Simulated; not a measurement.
# ZnCo (P1): convergence with wavefunction cutoff

Aim: find how far wavefunction cutoff must go before the results for ZnCo settle, at r2SCAN. This setting moves, with any that are tied to it; all else stays.

Everything below comes from runs of the program. Logs are shortened: lines on timing, memory, paths and dates and some standing lists are left out, and cuts for length are marked.

**1. The cell of the first run**

The typed cell holds 2 atoms: a = 2.607 Å, b = 2.607 Å, c = 4.172 Å, α = 90.00°, β = 90.00°, γ = 120.00°.

The cell comes from a database or a generator and needn't be the stable form of this composition.

The cell isn't the ideal one: atoms moved at random, drawn with an rms of 0.05 Å.

**2. With wavefunction cutoff 200 eV**

File input.yaml:

```yaml
crystal:
  lattice:
    - [2.6072238118, 0.0, 0.0]
    - [-1.3036119059, 2.2579220543, 0.0]
    - [0.0, 0.0, 4.171683]
  atoms:
    - { symbol: Zn, position: [0.661822, 0.327226, 0.012538] }
    - { symbol: Co, position: [0.000949, -0.002897, 0.504649], spin: 2.0 }
hamiltonian:
  xc: r2scan
  pseudopotentials: { kind: paw }
magnetization:
  spin_polarized: true
kpoints:
  mp_grid: { grid: [8, 8, 5] }
scf:
  occupations: { method: methfessel_paxton, width: 0.05 }
output:
  forces: true
  stress: true
  eigenvalues: true
basis:
  ecutwfc: "200 eV"
```

Potentials or basis: built-in PAW.

Started as:

```bash
> dft run input.yaml --threads 2 --pin off --max-ram 5632MiB --backend cpu --events-out ev --progress --plain --runs-dir out
```

Run time: 14 s. Hardware: 2 threads of Intel Xeon Platinum 8488C (Sapphire Rapids), shared host; peak memory 0.43 GiB.

What came out:

```
Free energy            : -8428.5254 eV
Pressure               : -25.1 GPa
Largest force          : 0.024 eV/Å
Band gap on the k mesh : none (metal or under the smearing width)
Net moment             : 1.44 μB per cell
Absolute moment        : 1.71 μB per cell
Site moments           : Zn -0.03; Co +1.54 μB
```

**3. With wavefunction cutoff 250 eV**

Changes to input.yaml since step 2:

```diff
@@ -22,2 +22,2 @@
 basis:
-  ecutwfc: "200 eV"
+  ecutwfc: "250 eV"
```

Potentials or basis: built-in PAW.

Started as:

```bash
> dft run input.yaml --threads 2 --pin off --max-ram 5632MiB --backend cpu --events-out ev --progress --plain --runs-dir out
```

Run time: 20 s. Hardware: 2 threads of Intel Xeon Platinum 8488C (Sapphire Rapids), shared host; peak memory 0.45 GiB.

What came out:

```
Free energy            : -8451.7632 eV
Pressure               : 3.0 GPa
Largest force          : 0.081 eV/Å
Band gap on the k mesh : none (metal or under the smearing width)
Net moment             : 1.56 μB per cell
Absolute moment        : 1.91 μB per cell
Site moments           : Zn -0.03; Co +1.71 μB
```

**4. With wavefunction cutoff 300 eV**

Changes to input.yaml since step 3:

```diff
@@ -22,2 +22,2 @@
 basis:
-  ecutwfc: "250 eV"
+  ecutwfc: "300 eV"
```

Started as:

```bash
> dft run input.yaml --threads 2 --pin off --max-ram 5632MiB --backend cpu --events-out ev --progress --plain --runs-dir out
```

It took 61 s on 2 threads of Intel Xeon Platinum 8488C (Sapphire Rapids), shared host; peak memory 0.71 GiB.

Results:

* Free energy: -8456.4879 eV
* Pressure: -1.2 GPa
* Largest force: 0.246 eV/Å
* Band gap on the k mesh: none (metal or under the smearing width)
* Net moment: 1.58 μB per cell
* Absolute moment: 1.95 μB per cell
* Site moments: Zn -0.04; Co +1.75 μB

**5. With wavefunction cutoff 350 eV**

Changes to input.yaml since step 4:

```diff
@@ -22,2 +22,2 @@
 basis:
-  ecutwfc: "300 eV"
+  ecutwfc: "350 eV"
```

Started as:

```bash
> dft run input.yaml --threads 2 --pin off --max-ram 5632MiB --backend cpu --events-out ev --progress --plain --runs-dir out
```

It took 2.5 min on 2 threads of Intel Xeon Platinum 8488C (Sapphire Rapids), shared host; peak memory 0.77 GiB.

Results:

```yaml
Free_energy: -8457.0921 eV
Pressure: -2.6 GPa
Largest_force: 0.266 eV/Å
Band_gap_on_the_k_mesh: none (metal or under the smearing width)
Net_moment: 1.59 μB per cell
Absolute_moment: 2.00 μB per cell
Site_moments: Zn -0.05; Co +1.78 μB
```

**6. With wavefunction cutoff 400 eV**

Changes to input.yaml since step 5:

```diff
@@ -22,2 +22,2 @@
 basis:
-  ecutwfc: "350 eV"
+  ecutwfc: "400 eV"
```

Potentials or basis: built-in PAW.

Started as:

```bash
> dft run input.yaml --threads 2 --pin off --max-ram 5632MiB --backend cpu --events-out ev --progress --plain --runs-dir out
```

Wall time 2.6 min (2 threads of Intel Xeon Platinum 8488C (Sapphire Rapids), shared host); peak memory 0.83 GiB.

Results (log left out):

| Quantity | Value |
| --- | --- |
| Free energy | -8457.1383 eV |
| Pressure | -2.5 GPa |
| Largest force | 0.260 eV/Å |
| Band gap on the k mesh | none (metal or under the smearing width) |
| Net moment | 1.59 μB per cell |
| Absolute moment | 2.00 μB per cell |
| Site moments | Zn -0.05; Co +1.78 μB |

**7. With wavefunction cutoff 450 eV**

Changes to input.yaml since step 6:

```diff
@@ -22,2 +22,2 @@
 basis:
-  ecutwfc: "400 eV"
+  ecutwfc: "450 eV"
```

Started as:

```bash
> dft run input.yaml --threads 2 --pin off --max-ram 5632MiB --backend cpu --events-out ev --progress --plain --runs-dir out
```

Wall time 3 min (2 threads of Intel Xeon Platinum 8488C (Sapphire Rapids), shared host); peak memory 0.88 GiB.

The run converged. Its results:

```yaml
Free_energy: -8457.1437 eV
Pressure: -2.6 GPa
Largest_force: 0.259 eV/Å
Band_gap_on_the_k_mesh: none (metal or under the smearing width)
Net_moment: 1.59 μB per cell
Absolute_moment: 2.00 μB per cell
Site_moments: Zn -0.05; Co +1.78 μB
```

**8. With wavefunction cutoff 500 eV**

Changes to input.yaml since step 7:

```diff
@@ -22,2 +22,2 @@
 basis:
-  ecutwfc: "450 eV"
+  ecutwfc: "500 eV"
```

Started as:

```bash
> dft run input.yaml --threads 2 --pin off --max-ram 5632MiB --backend cpu --events-out ev --progress --plain --runs-dir out
```

Wall time 3.4 min (2 threads of Intel Xeon Platinum 8488C (Sapphire Rapids), shared host); peak memory 0.93 GiB.

The run converged. Its results:

```
Free energy            : -8457.1471 eV
Pressure               : -2.6 GPa
Largest force          : 0.259 eV/Å
Band gap on the k mesh : none (metal or under the smearing width)
Net moment             : 1.59 μB per cell
Absolute moment        : 2.00 μB per cell
Site moments           : Zn -0.05; Co +1.78 μB
```

**9. With wavefunction cutoff 600 eV**

Changes to input.yaml since step 8:

```diff
@@ -22,2 +22,2 @@
 basis:
-  ecutwfc: "500 eV"
+  ecutwfc: "600 eV"
```

Potentials or basis: built-in PAW.

Started as:

```bash
> dft run input.yaml --threads 2 --pin off --max-ram 5632MiB --backend cpu --events-out ev --progress --plain --runs-dir out
```

The log of the run:

```text
Warning: RAYON_NUM_THREADS=2 ignored (pool sized by the plan → 2); use --threads N
Engine: dft, x86_64-unknown-linux-gnu
Pseudopotentials: kind: paw
Pseudopotential: Zn, paw, valence charge 12, recommended cutoff 500 eV (meta_gga), Zn.paw
Pseudopotential: Co, paw, valence charge 17, recommended cutoff 500 eV (meta_gga), Co.paw
Functional definition: r2SCAN
  parameter k0 = 0.174
  parameter k1 = 0.065
  parameter a1 = 4.9479
  exchange = r2scan_x(k0 = k0, k1 = k1, a1 = a1)
  correlation = r2scan_c
Crystal: 2 atoms, lattice volume = 24.558 Å³
Basis set: ecut = 600 eV, 833 PW (Γ), exchange–correlation on 96×96×144 points (64 copies of the dense FFT grid, shifted against one another)
Bands: 20, of which v1, the nominal top of the filled ones, is band 15 counted from 1 (14 counted from 0)
Symmetry: 1 space group operations
Space group: P1 (ITA 1), of the structure as read, at distance tolerance 2.9e-5 Å
Magnetic group: BNS 1.1 (UNI 1), of the structure as read, at distance tolerance 2.9e-5 Å
k-points: 162 of 320 (time reversal used)
Non-local potential: Zn, projectors of the file, l = 0: 2, l = 1: 2, l = 2: 3, l = 3: 1
Non-local potential: Co, projectors of the file, l = 0: 3, l = 1: 2, l = 2: 3, l = 3: 1
PAW form: soft (Blöchl's): semilocal exchange-correlation on the pseudo side does not see the compensation charge
PAW frozen core: Zn, regenerated for the run's functional (the file was generated under x = pbe(κ = 0.804, μ = 0.2195149727645171), c = pbe(β = 0.06672455060314922))
PAW frozen core: Co, regenerated for the run's functional (the file was generated under x = pbe(κ = 0.804, μ = 0.2195149727645171), c = pbe(β = 0.06672455060314922))
PAW one-centre angular grid: Zn, 590 points (default); XC on 261 of its mesh's 2673 points in the sphere
PAW one-centre angular grid: Co, 590 points (default); XC on 160 Gauss nodes
Initial density: superposition of atomic densities (chi_scale 0.1, normalization cell)
Starting moments: Σ|m| = 2 μB on 1 of 2 sites
Initial wavefunctions: pseudopotential atomic-orbital guess
Functional: x = r2scan, c = r2scan; τ floored in thin density (d = 2e-4 eV/Å³)
SCF iter   1: F=—  HF=-8456.453713 eV  |F-HF|=—  |Δ(HF+E_count)|=         —  Δρ=4.17e-2 (↑3.05e-2 ↓4.17e-2)  dr2=1.48e0  dr2_τ=7.37e-3  dr2_m=7.91e-2  M=1.748 μB ∫|m|=1.997 μB  β_m=1.00  ethr=3.10e-3  ⟨swp⟩=4.4  Hψ=28639  notcnv=0
Mixer restart at iter 1: flushing history
preconditioner: auto → none  [metal: Δε(μ)=0.023 eV  Ē_g=12.085 eV  σ=0.050 eV  W_gap=0.26  n_scr=8 (ndim 8)  ℏωp=34.3 eV  f_vac=0.000  D(μ)=1.98/eV (n_scr^D=22)  sad-step TF]
SCF iter   2: F=—  HF=-8456.647445 eV  |F-HF|=—  |Δ(HF+E_count)|=   1.94e-1  Δρ=2.26e-2 (↑1.79e-2 ↓2.26e-2)  dr2=9.75e-1  dr2_τ=1.39e-3  dr2_m=3.58e-3  M=1.640 μB ∫|m|=2.012 μB  β_m=1.00  ethr=3.10e-3  ⟨swp⟩=2.3  Hψ=11262  notcnv=0  defer=308  κ⁻¹=1.0e0(r=1)
SCF iter   3: F=—  HF=-8456.990973 eV  |F-HF|=—  |Δ(HF+E_count)|=   3.44e-1  Δρ=1.79e-2 (↑1.36e-2 ↓1.79e-2)  dr2=1.15e-1  dr2_τ=3.75e-4  dr2_m=1.79e-3  M=1.615 μB ∫|m|=2.069 μB  β_m=1.00  ethr=3.10e-3  ⟨swp⟩=3.1  Hψ=10182  notcnv=0  defer=307  κ⁻¹=3.8e-1(r=2)
SCF iter   4: F=—  HF=-8457.031421 eV  |F-HF|=—  |Δ(HF+E_count)|=         —  Δρ=8.26e-3 (↑6.20e-3 ↓8.26e-3)  dr2=5.11e-2  dr2_τ=2.88e-4  dr2_m=9.72e-4  M=1.594 μB ∫|m|=2.038 μB  β_m=1.00  ethr=3.98e-4  ⟨swp⟩=2.8  Hψ=14684  notcnv=0  defer=306
Mixer restart at iter 4: flushing history
[... 114 lines left out ...]
SCF iter  10: F=-8457.170613 eV  HF=-8457.170551 eV  |F-HF|=6.12e-5  |Δ(HF+E_count)|=   1.77e-3  Δρ=6.83e-4 (↑1.76e-4 ↓6.83e-4)  dr2=4.09e-5  dr2_τ=9.52e-7  dr2_m=3.17e-5  M=1.585 μB ∫|m|=1.973 μB  β_m=1.20  ethr=7.68e-8  ⟨swp⟩=2.0  Hψ=27168  notcnv=0  κ⁻¹=1.3e-4(r=8)
SCF iter  11: F=-8457.170124 eV  HF=-8457.170058 eV  |F-HF|=6.54e-5  |Δ(HF+E_count)|=   4.93e-4  Δρ=3.41e-4 (↑1.59e-4 ↓3.41e-4)  dr2=1.18e-5  dr2_τ=2.04e-7  dr2_m=2.83e-6  M=1.589 μB ∫|m|=1.979 μB  β_m=1.20  ethr=7.68e-8  ⟨swp⟩=1.9  Hψ=23798  notcnv=0  κ⁻¹=3.5e-4(r=8)
SCF iter  12: F=-8457.169940 eV  HF=-8457.169559 eV  |F-HF|=3.80e-4  |Δ(HF+E_count)|=   4.99e-4  Δρ=1.42e-3 (↑1.17e-4 ↓1.42e-3)  dr2=1.29e-4  dr2_τ=4.09e-6  dr2_m=1.14e-4  M=1.580 μB ∫|m|=1.965 μB  β_m=1.20  ethr=4.07e-8  ⟨swp⟩=3.3  Hψ=18083  notcnv=0  defer=7  κ⁻¹=1.1e-4(r=8)
SCF iter  13: F=-8457.170204 eV  HF=-8457.170158 eV  |F-HF|=4.53e-5  |Δ(HF+E_count)|=   5.99e-4  Δρ=4.06e-4 (↑8.80e-5 ↓4.06e-4)  dr2=1.69e-5  dr2_τ=3.98e-7  dr2_m=8.02e-6  M=1.589 μB ∫|m|=1.978 μB  β_m=1.20  ethr=4.07e-8  ⟨swp⟩=3.5  Hψ=18480  notcnv=0  defer=11  κ⁻¹=6.5e-5(r=8)
SCF iter  14: F=-8457.169615 eV  HF=-8457.169530 eV  |F-HF|=8.46e-5  |Δ(HF+E_count)|=   6.28e-4  Δρ=6.12e-4 (↑9.20e-5 ↓6.12e-4)  dr2=3.04e-5  dr2_τ=8.91e-7  dr2_m=2.02e-5  M=1.591 μB ∫|m|=1.981 μB  β_m=1.20  ethr=4.07e-8  ⟨swp⟩=4.0  Hψ=20060  notcnv=0  κ⁻¹=4.9e-5(r=8)
SCF iter  15: F=-8457.169802 eV  HF=-8457.169721 eV  |F-HF|=8.12e-5  |Δ(HF+E_count)|=   1.91e-4  Δρ=5.83e-4 (↑6.36e-5 ↓5.83e-4)  dr2=2.14e-5  dr2_τ=7.94e-7  dr2_m=1.79e-5  M=1.591 μB ∫|m|=1.980 μB  β_m=1.20  ethr=4.07e-8  ⟨swp⟩=1.1  Hψ=19816  notcnv=0  κ⁻¹=7.3e-5(r=8)
SCF iter  16: F=-8457.170828 eV  HF=-8457.170822 eV  |F-HF|=6.60e-6  |Δ(HF+E_count)|=   1.10e-3  Δρ=2.45e-4 (↑2.88e-5 ↓2.45e-4)  dr2=4.43e-6  dr2_τ=9.29e-8  dr2_m=3.37e-6  M=1.585 μB ∫|m|=1.972 μB  β_m=1.20  ethr=4.07e-8  ⟨swp⟩=2.0  Hψ=26187  notcnv=0  κ⁻¹=4.1e-5(r=8)
SCF iter  17: F=-8457.170857 eV  HF=-8457.170851 eV  |F-HF|=5.64e-6  |Δ(HF+E_count)|=   2.93e-5  Δρ=2.09e-4 (↑2.85e-5 ↓2.09e-4)  dr2=3.21e-6  dr2_τ=7.43e-8  dr2_m=2.40e-6  M=1.585 μB ∫|m|=1.971 μB  ethr=1.53e-8  ⟨swp⟩=1.2  Hψ=19358  notcnv=0
SCF 8 converged in 17 iterations: F = -8457.170857 eV  dr2 = 3.21e-6
this state was not tested for a lower state beside it, because cold or Methfessel-Paxton smearing, or corrected tetrahedra, fill the levels in a way that the test cannot read (fill_not_monotonic; see scf.lower_state_search)
SCF converged after 7 iterations
Magnetization: 1.5936 μB (15.2968 up, 13.7032 down)
Absolute magnetization: 2.0010 μB (∫|ρ↑−ρ↓|, with the PAW one-centre terms)
Spin contamination: 0.1037 ħ² per cell (⟨S²⟩ above its minimum at these occupations)
Per-site moments (μB) at R_I (Å): [(-0.047452303971709416, 1.0469040944068364), (1.7821771446918637, 1.0469040944068364)]
Free energy (F): -8457.148786 eV
Harris-Foulkes:  -8457.148786 eV  (|F-HF|=1.16e-7)
Internal energy: -8457.148999 eV  (E = F + TS)
E sigma→0 (E₀):  -8457.148839 eV
Entropy (-TS):   0.000213 eV (0.107 meV/atom)
Fermi energy:    15.241595 eV
Step filling:    the computed levels leave a gap of 0.0084 eV = 0.2 smearing widths at the electron count; against every level under it full and every level over it empty, smearing changes F+E_penalty+E_count by +0.014 meV and its σ→0 estimate by -0.040 meV
--- Per-component energies (eV) ---
  E_band       = -234.907872
  E_kinetic    = 583.183888
  E_local      = -4539.448565  (includes V_loc(G=0)·N_el)
  E_nonlocal   = 1072.234657
  E_hartree    = 1913.588722
  E_xc         = -282.174379
  E_vxc        = -284.592832  (∫ρ·V_xc dr)
  E_paw        = -3370.271764  (= ΣΔE_a)
  E_vpaw       = -911.369921  (= ΣTr[D̂ρ^β])
  E_aug_tail   = 0.000052  (compensation charges beyond the density's cutoff)
  E_vtau       = 17.907687  (kinetic-family band-sum trace: ∫τ·v_τ [+ j·A + Jᵃ·Aᵃ] dr)
  E_ewald      = -3833.783784
  E_core_change = -0.477825  (= ΣΔE_core)
  E_smearing   = 0.000213  (= −TS)
  E_closure    = -0.000000  (closes the sum)
  Σ components = -8457.148786   (vs F -8457.148786, Δ=0.00e0)
--- Forces (eV/Å), atoms counted from 1 ---
  atom   1  Zn     0.02066288     0.01361771    -0.25736824
  atom   2  Co    -0.02066240    -0.01361765     0.25737343
  max |Σ_I F_I| component: 5.19e-6 eV/Å
--- Stress (GPa, compression-positive) ---
       -4.782883       0.159487      -0.022976
        0.155815      -4.993649      -0.015288
       -0.022918      -0.015450       2.125460
  P = ⅓ Tr σ = -2.5504 GPa (-25.504 kbar)
--- Band table (eV; the first three rows and the last of 324) ---
  k-point 0 ↑: bands = ["-85.0488", "-46.9495", "-46.7409", "-46.7354", "4.2882", "6.7210", "7.2513", "7.2517", "7.8098", "7.8148", "10.9330", "12.1091", "12.1100", "12.7061", "12.7158", "13.2099", "18.0736", "35.0599", "35.1134", "35.4158"]
  k-point 1 ↑: bands = ["-85.0488", "-46.9497", "-46.7409", "-46.7354", "4.6096", "6.7846", "7.2454", "7.2462", "7.8092", "7.8131", "10.2938", "12.1066", "12.1367", "12.1894", "12.6938", "12.7237", "20.3827", "35.0470", "35.3499", "35.3888"]
  k-point 2 ↑: bands = ["-85.0488", "-46.9499", "-46.7409", "-46.7354", "5.3085", "7.1360", "7.2365", "7.2376", "7.8077", "7.8095", "8.4541", "11.7479", "12.1329", "12.1523", "12.6945", "12.7137", "24.6703", "29.7675", "35.7600", "35.8994"]
  k-point 161 ↓: bands = ["-82.1751", "-44.1074", "-44.1002", "-43.9776", "6.4015", "6.7173", "7.5254", "7.6509", "8.1047", "11.6969", "12.0895", "13.3712", "14.2491", "15.1450", "15.4537", "16.2273", "19.0144", "20.7840", "28.6810", "30.7920"]
```

It took 4.4 min on 2 threads of Intel Xeon Platinum 8488C (Sapphire Rapids), shared host; peak memory 1.1 GiB.

What came out:

| Quantity | Value |
| --- | --- |
| Free energy | -8457.1488 eV |
| Pressure | -2.6 GPa |
| Largest force | 0.259 eV/Å |
| Band gap on the k mesh | none (metal or under the smearing width) |
| Net moment | 1.59 μB per cell |
| Absolute moment | 2.00 μB per cell |
| Site moments | Zn -0.05; Co +1.78 μB |

**10. With wavefunction cutoff 800 eV**

Changes to input.yaml since step 9:

```diff
@@ -22,2 +22,2 @@
 basis:
-  ecutwfc: "600 eV"
+  ecutwfc: "800 eV"
```

Started as:

```bash
> dft run input.yaml --threads 2 --pin off --max-ram 5632MiB --backend cpu --events-out ev --progress --plain --runs-dir out
```

Wall time 4.8 min (2 threads of Intel Xeon Platinum 8488C (Sapphire Rapids), shared host).

The run was cut off at its time limit.

**11. Result**

```
wavefunction cutoff  energy less the tightest run, at zero smearing (meV/atom)  pressure (GPa)  largest force (eV/Å)  absolute moment (μB)  SCF cycles  CPU time (s)  peak memory (GiB)
             200 eV                                                   14311.65          -25.11                 0.024                  1.71          19            26               0.43
             250 eV                                                    2692.85            3.00                 0.081                  1.91          36            37               0.45
             300 eV                                                     330.48           -1.25                 0.246                  1.95          66           120               0.71
             350 eV                                                      28.35           -2.58                 0.266                  2.00         106           280               0.77
             400 eV                                                       5.26           -2.55                 0.260                  2.00         100           300               0.83
             450 eV                                                       2.53           -2.58                 0.259                  2.00          98           350               0.88
             500 eV                                                       0.82           -2.57                 0.259                  2.00         100           390               0.93
             600 eV                                                       0.00           -2.55                 0.259                  2.00          99           510                1.1
             800 eV                                      timed out after 290 s               -                     -                     -           -             -                  -
```

Against the tightest run, the energy stays within 1 meV/atom from 500 eV on; the pressure stays within 0.1 GPa from 350 eV on; the largest force stays within 0.005 eV/Å from 400 eV on; the absolute moment stays within 0.02 μB from 350 eV on. The tightest run that finished is the yardstick and may itself not be fully converged.

Caveats: the magnetic or orbital state may not be the lowest; the PAW data sets come from PBE, with cores solved anew for the run's functional, which leaves a small shift of forces and pressure.
